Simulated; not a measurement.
# LaSiPt: further runs on the relaxed cell, part 2 of 4

This session takes LaSiPt and sets out to relax it again with other functionals.

DFT PBE, scalar-relativistic, plane waves, PAW. The steps go on from the part before. Steps at another level of theory say so in their titles or inputs.

## Step 3: The cell under PBE+D3(BJ)

Contents of input.yaml:

```yaml
crystal:
  lattice:
    - [-2.1408929066, 2.1408929066, 7.319954734]
    - [2.1408929066, -2.1408929066, 7.319954734]
    - [2.1408929066, 2.1408929066, -7.319954734]
  atoms:
    - { symbol: La, position: [0.3299667205, 0.3299667205, 0.0] }
    - { symbol: La, position: [0.0799667205, 0.5799667205, 0.5] }
    - { symbol: Si, position: [0.7495817096, 0.7495817096, 0.0] }
    - { symbol: Si, position: [0.4995817096, 0.9995817096, 0.5] }
    - { symbol: Pt, position: [0.9174505698, 0.9174505698, 0.0] }
    - { symbol: Pt, position: [0.6674505698, 0.1674505698, 0.5] }
basis:
  ecutwfc: 420
kpoints:
  mp_grid: { grid: [12, 12, 12] }
hamiltonian:
  xc: pbe
  dispersion: d3bj
scf:
  occupations: { method: gaussian, width: 0.1 }
output:
  forces: true
  stress: true
  eigenvalues: true
  write_density: true
  write_potential: true
  elf: true
  volumetric_format: npy
relax:
  adjacent_minimum: "off"
  f_tol: 0.005
  max_steps: 50
  cell: { stress_tol: 0.05 }
```

Started as:

```bash
$ dft run input.yaml --threads 4 --pin off --max-ram 10240MiB --backend cpu --events-out ev --progress --plain --runs-dir out
```

The log of the run:

```text
Warning: RAYON_NUM_THREADS=4 ignored (pool sized by the plan → 4); use --threads N
basis.fft_grid_basis auto: the FFT boxes are laid along the combinations [[1, -1, 0], [0, 1, 0], [1, 0, 1]] of the cell's own vectors, 6.055, 7.921 and 4.282 Å long. The dense box has 45×54×30 points. Along the cell's own vectors, as sized, it would have 54×54×54, 2.16 times as many. Of the 8 symmetry operations that the crystal satisfies within crystal.symmetry.tolerance (time reversal apart; of a slab, those that keep its plane) the dense box along the cell's own vectors carries 8, and the one as laid loses 7 of those. basis.fft_grid_basis: typed keeps the cell's own vectors: state it where this run's energies or levels are differenced outside the engine with another run's, or held beside a run that keeps those vectors. Those combinations have planes normal to reciprocal vector 3, as the cell's own vectors have. Each planar average written beside output.write_density, output.write_potential has a row for each plane of the box: 30. The volumetric files lie along those combinations, not along the cell's own vectors: a cube or XSF file states them, and fields.json those of NumPy files.
Engine: dft, x86_64-unknown-linux-gnu
Pseudopotentials: kind: paw
Pseudopotential: La, paw, valence charge 11, recommended cutoff 420 eV (normal), La.paw
Pseudopotential: Si, paw, valence charge 4, recommended cutoff 420 eV (normal), Si.paw
Pseudopotential: Pt, paw, valence charge 18, recommended cutoff 420 eV (normal), Pt.paw
Functional definition: PBE
  parameter kappa = 0.804
  parameter beta = 0.06672455060314922
  exchange = pbe_x(kappa = kappa, mu = beta*pi^2/3)
  correlation = pbe_c(beta = beta)
Crystal: 6 atoms, lattice volume = 134.202 Å³
Basis set: ecut = 420 eV, 2593 PW (Γ), FFT grids on a1−a2, a2, a1+a3, exchange–correlation on 90×108×60 points (8 copies of the dense FFT grid, shifted against one another)
Bands: 40, of which v1, the nominal top of the filled ones, is band 33 counted from 1 (32 counted from 0)
Symmetry: 8 space group operations
Space group: I41md (ITA 109), of the structure as read, at distance tolerance 5.1e-5 Å
k-points: 163 of 1728 (time reversal used)
Non-local potential: La, projectors of the file, l = 0: 3, l = 1: 2, l = 2: 2, l = 3: 3
Non-local potential: Si, projectors of the file, l = 0: 2, l = 1: 2, l = 2: 2
Non-local potential: Pt, projectors of the file, l = 0: 3, l = 1: 2, l = 2: 2, l = 3: 1
PAW form: soft (Blöchl's): semilocal exchange-correlation on the pseudo side does not see the compensation charge
PAW one-centre angular grid: La, 590 points (default); XC on 64 Gauss nodes
PAW one-centre angular grid: Si, 110 points (default); XC on 64 Gauss nodes
PAW one-centre angular grid: Pt, 590 points (default); XC on 64 Gauss nodes
Initial density: superposition of atomic densities (neutral atoms: chi_scale 0, normalization atom), corrected by the library's trained network
Initial wavefunctions: pseudopotential atomic-orbital guess
Functional: x = pbe(κ = 0.804, μ = 0.2195149727645171), c = pbe(β = 0.06672455060314922)
SCF iter   1: F=—  HF=-38827.608473 eV  |F-HF|=—  |Δ(HF+E_count)|=         —  Δρ=3.59e-3  dr2=1.85e-2  ethr=1.77e-3  ⟨swp⟩=6.8  Hψ=26781  notcnv=0
preconditioner: auto → Kerker (q_TF=auto, 2.424 Å⁻¹)  [metal: Δε(μ)=0.007 eV  Ē_g=8.418 eV  σ=0.100 eV  W_gap=0.04  n_scr=32 (ndim 8)  ℏωp=21.7 eV  f_vac=0.000  D(μ)=3.61/eV (n_scr^D=24)]
SCF iter   2: F=—  HF=-38827.608334 eV  |F-HF|=—  |Δ(HF+E_count)|=   1.40e-4  Δρ=1.79e-3  dr2=4.65e-3  ethr=2.80e-5  ⟨swp⟩=2.1  Hψ=13143  notcnv=0
SCF iter   3: F=—  HF=-38827.608265 eV  |F-HF|=—  |Δ(HF+E_count)|=   6.92e-5  Δρ=8.68e-4  dr2=1.51e-3  ethr=7.05e-6  ⟨swp⟩=1.9  Hψ=8750  notcnv=0
SCF iter   4: F=—  HF=-38827.608129 eV  |F-HF|=—  |Δ(HF+E_count)|=   1.36e-4  Δρ=2.07e-4  dr2=9.37e-5  ethr=2.28e-6  ⟨swp⟩=2.3  Hψ=9088  notcnv=0
SCF iter   5: F=—  HF=-38827.608180 eV  |F-HF|=—  |Δ(HF+E_count)|=   5.15e-5  Δρ=5.48e-5  dr2=5.51e-6  ethr=1.42e-7  ⟨swp⟩=2.2  Hψ=10335  notcnv=0
SCF iter   6: F=—  HF=-38827.608181 eV  |F-HF|=—  |Δ(HF+E_count)|=   2.31e-7  Δρ=1.21e-5  dr2=1.60e-7  ethr=8.35e-9  ⟨swp⟩=2.2  Hψ=10163  notcnv=0
SCF iter   7: F=-38827.608181 eV  HF=-38827.608181 eV  |F-HF|=9.31e-10  |Δ(HF+E_count)|=   7.10e-8  Δρ=3.07e-6  dr2=1.43e-8  ethr=1.52e-10  ⟨swp⟩=19.0  Hψ=55954  notcnv=0
SCF 1 converged in 7 iterations: F = -38827.608181 eV  dr2 = 1.43e-8
relax step   1: F+E_penalty+E_count = -38827.60818072 eV  Δ(F+E_penalty+E_count) = +0.000e0 eV  max|allowed force component| = 3.689e-3 eV/Å  Δτ_max = 0.0000 Å  P = -3.557 GPa  Ω = 134.202 Å³  (7 SCF iters, dr2 threshold 1.00e-7 eV, accepted)
Crystal: 6 atoms, lattice volume = 126.741 Å³
Basis set: ecut = 420 eV, 2437 PW (Γ), FFT grids on a1−a2, a2, a1+a3, exchange–correlation on 90×108×60 points (8 copies of the dense FFT grid, shifted against one another)
Initial density: handed on by an earlier stage of this run
Initial wavefunctions: those handed on with the density
iter 1 solved again at ethr=3.66e-4 eV; its pass at ethr=3.10e-3 eV (dr2=2.41e-1 eV) is discarded
SCF iter   1: F=—  HF=-38827.681166 eV  |F-HF|=—  |Δ(HF+E_count)|=         —  Δρ=9.79e-3  dr2=2.53e-1  ethr=3.66e-4  ⟨swp⟩=1.6  Hψ=38341  notcnv=0
preconditioner: auto → Kerker (q_TF=auto, 2.447 Å⁻¹)  [metal: Δε(μ)=0.021 eV  Ē_g=8.506 eV  σ=0.100 eV  W_gap=0.12  n_scr=32 (ndim 8)  ℏωp=22.4 eV  f_vac=0.000  D(μ)=3.34/eV (n_scr^D=24)]
SCF iter   2: F=—  HF=-38827.633587 eV  |F-HF|=—  |Δ(HF+E_count)|=   4.76e-2  Δρ=2.84e-3  dr2=8.80e-3  ethr=3.66e-4  ⟨swp⟩=3.0  Hψ=10640  notcnv=0
SCF iter   3: F=—  HF=-38827.632548 eV  |F-HF|=—  |Δ(HF+E_count)|=   1.04e-3  Δρ=1.60e-3  dr2=3.17e-3  ethr=1.33e-5  ⟨swp⟩=1.9  Hψ=7037  notcnv=0  defer=1
SCF iter   4: F=—  HF=-38827.631792 eV  |F-HF|=—  |Δ(HF+E_count)|=   7.57e-4  Δρ=2.19e-4  dr2=9.93e-5  ethr=4.80e-6  ⟨swp⟩=2.2  Hψ=11637  notcnv=0  defer=1
SCF iter   5: F=—  HF=-38827.631831 eV  |F-HF|=—  |Δ(HF+E_count)|=   3.95e-5  Δρ=4.72e-5  dr2=5.52e-6  ethr=1.50e-7  ⟨swp⟩=2.6  Hψ=11843  notcnv=0  defer=1
SCF iter   6: F=-38827.631830 eV  HF=-38827.631831 eV  |F-HF|=1.27e-7  |Δ(HF+E_count)|=   6.16e-7  Δρ=1.55e-5  dr2=5.49e-7  ethr=9.09e-10  ⟨swp⟩=15.7  Hψ=68607  notcnv=0
SCF 2 converged in 6 iterations: F = -38827.631830 eV  dr2 = 5.49e-7
  Residual-converged pass: ⟨swp⟩=1.0  Hψ=7176  notcnv=0  max |occ|·‖R‖ = 7.0e-9 eV (tolerance 1.0e-8 eV)  dr2=5.49e-7  dr2_onsite=8.89e-9  max |Δocc| = 1.8e-11
relax step   2: F+E_penalty+E_count = -38827.63183038 eV  Δ(F+E_penalty+E_count) = -2.365e-2 eV  max|allowed force component| = 3.385e-2 eV/Å  Δτ_max = 0.0059 Å  P = +2.889 GPa  Ω = 126.741 Å³  energy of the carried Pulay correction = +1.297e-3 eV  (6 SCF iters, dr2 threshold 6.00e-7 eV, accepted)
Crystal: 6 atoms, lattice volume = 129.999 Å³
Basis set: ecut = 420 eV, 2517 PW (Γ), FFT grids on a1−a2, a2, a1+a3, exchange–correlation on 90×108×60 points (8 copies of the dense FFT grid, shifted against one another)
iter 1 solved again at ethr=7.22e-5 eV; its pass at ethr=3.10e-3 eV (dr2=4.76e-2 eV) is discarded
SCF iter   1: F=—  HF=-38827.669189 eV  |F-HF|=—  |Δ(HF+E_count)|=         —  Δρ=4.31e-3  dr2=5.12e-2  ethr=7.22e-5  ⟨swp⟩=1.0  Hψ=37918  notcnv=0
preconditioner: auto → Kerker (q_TF=auto, 2.437 Å⁻¹)  [metal: Δε(μ)=0.013 eV  Ē_g=8.555 eV  σ=0.100 eV  W_gap=0.07  n_scr=32 (ndim 8)  ℏωp=22.1 eV  f_vac=0.000  D(μ)=3.43/eV (n_scr^D=24)]
SCF iter   2: F=—  HF=-38827.659406 eV  |F-HF|=—  |Δ(HF+E_count)|=   9.78e-3  Δρ=1.31e-3  dr2=2.11e-3  ethr=7.22e-5  ⟨swp⟩=2.2  Hψ=9989  notcnv=0
SCF iter   3: F=—  HF=-38827.659094 eV  |F-HF|=—  |Δ(HF+E_count)|=   3.12e-4  Δρ=7.24e-4  dr2=7.19e-4  ethr=3.20e-6  ⟨swp⟩=2.0  Hψ=7242  notcnv=0
SCF iter   4: F=—  HF=-38827.658916 eV  |F-HF|=—  |Δ(HF+E_count)|=   1.77e-4  Δρ=9.99e-5  dr2=2.14e-5  ethr=1.09e-6  ⟨swp⟩=2.3  Hψ=11114  notcnv=0
SCF iter   5: F=—  HF=-38827.658973 eV  |F-HF|=—  |Δ(HF+E_count)|=   5.67e-5  Δρ=2.61e-5  dr2=1.39e-6  ethr=3.24e-8  ⟨swp⟩=2.1  Hψ=11620  notcnv=0
SCF iter   6: F=-38827.658973 eV  HF=-38827.658973 eV  |F-HF|=1.17e-7  |Δ(HF+E_count)|=   1.17e-7  Δρ=9.24e-6  dr2=2.19e-7  ethr=9.09e-10  ⟨swp⟩=15.5  Hψ=64217  notcnv=0
SCF 3 converged in 6 iterations: F = -38827.658973 eV  dr2 = 2.19e-7
  Residual-converged pass: ⟨swp⟩=1.0  Hψ=7174  notcnv=0  max |occ|·‖R‖ = 7.1e-9 eV (tolerance 1.0e-8 eV)  dr2=2.19e-7  dr2_onsite=1.04e-8  max |Δocc| = 1.6e-10
relax step   3: F+E_penalty+E_count = -38827.65897280 eV  Δ(F+E_penalty+E_count) = -2.714e-2 eV  max|allowed force component| = 1.046e-3 eV/Å  Δτ_max = 0.0041 Å  P = -0.162 GPa  Ω = 129.999 Å³  energy of the carried Pulay correction = +7.226e-4 eV  (6 SCF iters, dr2 threshold 6.00e-7 eV, accepted)
Crystal: 6 atoms, lattice volume = 129.820 Å³
iter 1 solved again at ethr=1.93e-7 eV; its pass at ethr=3.10e-3 eV (dr2=1.27e-4 eV) is discarded
SCF iter   1: F=—  HF=-38827.659086 eV  |F-HF|=—  |Δ(HF+E_count)|=         —  Δρ=2.43e-4  dr2=1.63e-4  ethr=1.93e-7  ⟨swp⟩=2.6  Hψ=36424  notcnv=0
preconditioner: auto → Kerker (q_TF=auto, 2.437 Å⁻¹)  [metal: Δε(μ)=0.015 eV  Ē_g=8.514 eV  σ=0.100 eV  W_gap=0.08  n_scr=32 (ndim 8)  ℏωp=22.1 eV  f_vac=0.000  D(μ)=3.45/eV (n_scr^D=24)]
SCF iter   2: F=—  HF=-38827.659062 eV  |F-HF|=—  |Δ(HF+E_count)|=   2.37e-5  Δρ=7.17e-5  dr2=5.46e-6  ethr=1.93e-7  ⟨swp⟩=2.0  Hψ=8944  notcnv=0
SCF iter   3: F=—  HF=-38827.659096 eV  |F-HF|=—  |Δ(HF+E_count)|=   3.40e-5  Δρ=3.84e-5  dr2=1.87e-6  ethr=8.28e-9  ⟨swp⟩=2.3  Hψ=10016  notcnv=0
SCF iter   4: F=-38827.659096 eV  HF=-38827.659096 eV  |F-HF|=2.14e-8  |Δ(HF+E_count)|=   4.56e-7  Δρ=4.95e-6  dr2=5.10e-8  ethr=1.07e-10  ⟨swp⟩=9.8  Hψ=54587  notcnv=0
SCF 4 converged in 4 iterations: F = -38827.659096 eV  dr2 = 5.10e-8
relax step   4: F+E_penalty+E_count = -38827.65909567 eV  Δ(F+E_penalty+E_count) = -1.229e-4 eV  max|allowed force component| = 3.606e-4 eV/Å  Δτ_max = 0.0001 Å  P = -0.002 GPa  Ω = 129.820 Å³  energy of the carried Pulay correction = +7.540e-4 eV  (4 SCF iters, dr2 threshold 7.03e-8 eV, accepted)
Basis set: ecut = 420 eV, 2517 PW (Γ), FFT grids on a1−a2, a2, a1+a3, exchange–correlation on 80×108×60 points (8 copies of the dense FFT grid, shifted against one another)
Initial wavefunctions: pseudopotential atomic-orbital guess (no wavefunctions were taken with the density)
iter 1 solved again at ethr=4.50e-7 eV; its pass at ethr=3.10e-3 eV (dr2=2.97e-4 eV) is discarded
SCF iter   1: F=—  HF=-38827.658347 eV  |F-HF|=—  |Δ(HF+E_count)|=         —  Δρ=5.34e-5  dr2=6.77e-7  ethr=4.50e-7  ⟨swp⟩=3.9  Hψ=47349  notcnv=0
preconditioner: auto → Kerker (q_TF=auto, 2.437 Å⁻¹)  [metal: Δε(μ)=0.015 eV  Ē_g=8.516 eV  σ=0.100 eV  W_gap=0.08  n_scr=32 (ndim 8)  ℏωp=22.1 eV  f_vac=0.000  D(μ)=3.44/eV (n_scr^D=24)]
SCF iter   2: F=—  HF=-38827.658338 eV  |F-HF|=—  |Δ(HF+E_count)|=   8.37e-6  Δρ=2.73e-5  dr2=1.89e-7  ethr=1.03e-9  ⟨swp⟩=2.7  Hψ=12648  notcnv=0
SCF iter   3: F=—  HF=-38827.658339 eV  |F-HF|=—  |Δ(HF+E_count)|=   1.25e-7  Δρ=3.58e-6  dr2=1.53e-8  ethr=2.86e-10  ⟨swp⟩=2.0  Hψ=11878  notcnv=0
SCF iter   4: F=—  HF=-38827.658339 eV  |F-HF|=—  |Δ(HF+E_count)|=  1.38e-10  Δρ=1.05e-6  dr2=2.03e-9  ethr=2.32e-11  ⟨swp⟩=2.1  Hψ=11506  notcnv=0
SCF iter   5: F=—  HF=-38827.658339 eV  |F-HF|=—  |Δ(HF+E_count)|=  1.60e-10  Δρ=2.56e-7  dr2=1.67e-10  ethr=3.08e-12  ⟨swp⟩=2.6  Hψ=9632  notcnv=0
SCF iter   6: F=-38827.658339 eV  HF=-38827.658339 eV  |F-HF|=7.28e-12  |Δ(HF+E_count)|=  2.91e-11  Δρ=8.36e-8  dr2=1.13e-11  ethr=1.00e-12  ⟨swp⟩=13.1  Hψ=41534  notcnv=0
SCF 5 converged in 6 iterations: F = -38827.658339 eV  dr2 = 1.13e-11
relax step   5: F+E_penalty+E_count = -38827.65833856 eV  Δ(F+E_penalty+E_count) = +7.571e-4 eV  max|allowed force component| = 3.255e-4 eV/Å  Δτ_max = 0.0000 Å  P = -0.001 GPa  Ω = 129.820 Å³  stress off target by 1.66e-3 GPa  SCF on the basis re-selected at this cell (its energy is not comparable with the rows above)  (6 SCF iters)
basis re-selected at this cell: Δ(F+E_penalty+E_count) = +7.571e-4 eV, ΔP = +0.001 GPa vs the last step (what re-selecting the basis moved, of the pressure what is left beyond the Pulay correction that the steps carried, after the strain that the cell walked since its last selection, with what the two solves' SCF thresholds leave and, on support functions, any second-order correction that the steps lacked; it is no measure of the basis error at this ecutwfc). The dense FFT grid was sized anew with the basis: this SCF ran on 40×54×30 points, the steps before it on 45×54×30, so part of this shift can come from that change (see relax.cell in the input reference). This SCF's stress stands 1.66e-3 GPa from its target on what of the cell is left free (relax.cell.stress_tol is 5.00e-2 GPa) and its largest allowed force component is 3.26e-4 eV/Å (relax.f_tol is 5.00e-3 eV/Å): within both
SCF converged after 6 iterations
Free energy (F): -38827.658339 eV
Harris-Foulkes:  -38827.658339 eV  (|F-HF|=7.28e-12)
Internal energy: -38827.641116 eV  (E = F + TS)
E sigma→0 (E₀):  -38827.649727 eV
Entropy (-TS):   -0.017223 eV (-2.871 meV/atom)
Fermi energy:    13.815117 eV
--- Per-component energies (eV) ---
  E_band       = -565.414060
  E_kinetic    = 1748.385761
  E_local      = -5557.908832  (includes V_loc(G=0)·N_el)
  E_nonlocal   = 639.437641
  E_hartree    = 2158.908057
  E_xc         = -917.844902
  E_vxc        = -1001.133811  (∫ρ·V_xc dr)
  E_paw        = -30767.221874  (= ΣΔE_a)
  E_vpaw       = -712.011271  (= ΣTr[D̂ρ^β])
  E_aug_tail   = 0.000405  (compensation charges beyond the density's cutoff)
  E_ewald      = -6128.427884
  E_disp       = -2.969489  (pairwise vdW)
  E_smearing   = -0.017223  (= −TS)
  E_closure    = 0.000000  (closes the sum)
  Σ components = -38827.658339   (vs F -38827.658339, Δ=0.00e0)
--- Forces (eV/Å), atoms counted from 1 ---
  atom   1  La    -0.00000000     0.00000000    -0.00001146
  atom   2  La    -0.00000000    -0.00000000    -0.00001146
  atom   3  Si    -0.00000000    -0.00000000    -0.00031422
  atom   4  Si     0.00000000    -0.00000000    -0.00031422
  atom   5  Pt     0.00000000     0.00000000     0.00032547
  atom   6  Pt    -0.00000000     0.00000000     0.00032547
  max |Σ_I F_I| component: 4.21e-7 eV/Å
--- Stress (GPa, compression-positive) ---
       -0.000793      -0.000000       0.000000
       -0.000000      -0.000793       0.000000
        0.000000       0.000000      -0.001659
  P = ⅓ Tr σ = -0.0011 GPa (-0.011 kbar)
--- Band table (eV; the first three rows and the last of 163) ---
  k-point 0: bands = ["-84.7783", "-84.7783", "-39.0672", "-39.0651", "-39.0597", "-39.0597", "-38.9000", "-38.9000", "-18.4945", "-18.4546", "-2.6388", "-2.1793", "-2.1793", "-2.1247", "-2.1247", "-2.1050", "4.2856", "5.9785", "8.5339", "8.7378", "9.3626", "9.3626", "9.8299", "9.9576", "10.2384", "10.2984", "10.2984", "10.5023", "10.9061", "13.4074", "13.4074", "14.0388", "14.2085", "14.2085", "14.3702", "14.5522", "15.9904", "15.9904", "16.0650", "16.1485"]
  k-point 1: bands = ["-84.7783", "-84.7783", "-39.0671", "-39.0651", "-39.0598", "-39.0598", "-38.9001", "-38.9001", "-18.4911", "-18.4530", "-2.6190", "-2.2126", "-2.2003", "-2.1615", "-2.1473", "-2.0978", "4.4342", "5.9812", "8.5941", "8.7840", "9.2764", "9.4223", "9.8615", "9.9050", "10.1405", "10.3327", "10.4708", "10.5223", "10.8689", "12.9457", "13.3137", "13.8706", "13.9072", "14.4091", "14.6933", "14.7520", "15.8823", "15.9715", "16.0673", "16.1256"]
  k-point 2: bands = ["-84.7783", "-84.7783", "-39.0670", "-39.0651", "-39.0600", "-39.0600", "-38.9003", "-38.9003", "-18.4818", "-18.4488", "-2.5665", "-2.2946", "-2.2547", "-2.2379", "-2.2042", "-2.0966", "4.8055", "5.9887", "8.6844", "8.9089", "9.1233", "9.6136", "9.8239", "9.9126", "10.1877", "10.3473", "10.4689", "10.5887", "10.9658", "12.4362", "12.7038", "13.3949", "13.8454", "14.4542", "15.0358", "15.2829", "15.6513", "15.9324", "15.9789", "16.0480"]
  k-point 162: bands = ["-84.7783", "-84.7783", "-39.0661", "-39.0661", "-39.0597", "-39.0597", "-38.9000", "-38.9000", "-18.4746", "-18.4746", "-2.3871", "-2.3871", "-2.1953", "-2.1953", "-2.1081", "-2.1081", "5.0425", "5.0425", "8.6393", "8.6393", "9.2695", "9.2695", "9.9802", "9.9802", "10.3657", "10.3657", "10.4242", "10.4242", "12.1186", "12.1186", "13.4202", "13.4202", "14.2015", "14.2015", "14.5995", "14.5995", "15.9965", "15.9965", "16.1570", "16.1570"]
--- Relaxed structure (4 steps of the walk, 4 accepted, 1 SCFs on fresh bases) ---
  F+E_penalty+E_count = -38827.65833856 eV   max|allowed force component| = 3.255e-4 eV/Å   (the final SCF, on the basis selected at the relaxed cell)
  cell:  # Å, volume = 129.8199 Å³
    - [-2.113054929664307, 2.113054929664307, 7.268748502991606]
    - [2.113054929664307, -2.113054929664307, 7.268748502991606]
    - [2.113054929664307, 2.113054929664307, -7.268748502991606]
  atoms:
    - { symbol: La, position: [0.3301951344975874, 0.3301951344975874, -2.6413709915045755e-18] }
    - { symbol: La, position: [0.08019513449758744, 0.5801951344975874, 0.5] }
    - { symbol: Si, position: [0.7496331627953831, 0.7496331627953831, -6.3069324527086996e-18] }
    - { symbol: Si, position: [0.4996331627953831, 0.9996331627953833, 0.5000000000000001] }
    - { symbol: Pt, position: [0.9171707026070293, 0.9171707026070293, -7.944219689451641e-18] }
    - { symbol: Pt, position: [0.6671707026070293, 0.16717070260702938, 0.49999999999999994] }
```

Wall time 2.8 min (4 threads of Intel Xeon at 2.70GHz, shared host); peak memory 1 GiB.

Step by step:

```
step  energy from step 1 (eV/cell)  largest force component (eV/Å)  pressure (GPa)  volume (Å³)
   1                        0.0000                          0.0037           -3.56       134.20
   2                       -0.0236                          0.0339            2.89       126.74
   3                       -0.0508                          0.0010           -0.16       130.00
   4                       -0.0509                          0.0004            0.00       129.82
   5                       -0.0502                          0.0003            0.00       129.82
```

Step 1 is the start. Step 5 repeats the geometry before it on a plane-wave basis chosen anew for that cell, so its energy need not be comparable with the rows above.

Lengths and angles in the start's conventional setting:

|  | before | after | change |
| --- | --- | --- | --- |
| a (Å) | 4.282 | 4.226 | -1.3 % |
| b (Å) | 4.282 | 4.226 | -1.3 % |
| c (Å) | 14.640 | 14.537 | -0.7 % |
| volume (Å³/atom) | 22.37 | 21.64 | -3.3 % |
| shortest distance (Å) | 2.455 | 2.429 | -1.1 % |
| space group (0.01 Å) | I4_1md | I4_1md | same |

Forces and stress were held to the start's 8 operations: a distortion of lower symmetry was not tested.

The maps below are laid out on this run's own conventional cell (a, b, c = 4.226, 4.226, 14.537 Å).

Density in a lattice plane of the grid's cell (edges 4.23 and 14.54 Å, at 0.000 of the third edge), which holds La and Si and Pt.

Values in e/Å³, 12 rows by 6 columns:
```
11.88  3.51  0.21  0.07  0.21  3.51
 0.60  0.33  0.11  0.06  0.11  0.33
 0.06  0.41  0.35  0.42  0.35  0.41
 0.24  0.33  3.45 11.89  3.45  0.33
 0.06  0.12  0.34  0.60  0.34  0.12
 0.08  0.16  0.35  0.05  0.35  0.16
 0.30  0.18  0.18  0.23  0.18  0.18
 1.36  1.51  0.16  0.06  0.16  1.51
 0.43  0.20  0.08  0.08  0.08  0.19
 0.07  0.07  0.15  0.30  0.15  0.07
 0.06  0.15  1.53  1.36  1.53  0.15
 0.40  0.26  0.24  0.40  0.24  0.26
```
Columns run along the first of these edges and rows up along the second, over one cell in 6 and 12 even steps from the bottom left corner. Atoms in the plane (fractional): La at (0.00, 0.33), La at (0.50, 0.08), Si at (0.00, 0.75), Si at (0.50, 0.50), Pt at (0.00, 0.92), Pt at (0.50, 0.67).

ELF in the same plane.

Values, 12 rows by 6 columns:
```
0.68 0.54 0.34 0.14 0.34 0.54
0.46 0.42 0.22 0.07 0.22 0.42
0.50 0.60 0.46 0.33 0.46 0.60
0.54 0.46 0.52 0.68 0.52 0.46
0.08 0.35 0.49 0.46 0.49 0.35
0.29 0.67 0.60 0.57 0.60 0.67
0.38 0.14 0.36 0.54 0.36 0.15
0.01 0.80 0.14 0.08 0.14 0.80
0.51 0.22 0.11 0.28 0.11 0.22
0.14 0.08 0.15 0.40 0.15 0.08
0.07 0.14 0.81 0.01 0.81 0.14
0.32 0.32 0.20 0.52 0.20 0.32
```
Columns run along the first of these edges and rows up along the second, over one cell in 6 and 12 even steps from the bottom left corner. Atoms in the plane (fractional): La at (0.00, 0.33), La at (0.50, 0.08), Si at (0.00, 0.75), Si at (0.50, 0.50), Pt at (0.00, 0.92), Pt at (0.50, 0.67).

Both are smooth fields of the valence electrons: close to the nuclei they are not physical.

Maxima of ELF outside the ion cores: 0.77 beside Si, off the lines to its neighbours, 1.0 Å from Si; 0.75 on the Si–Pt line, 0.9 Å from Si.

[end of part 2 of 4]
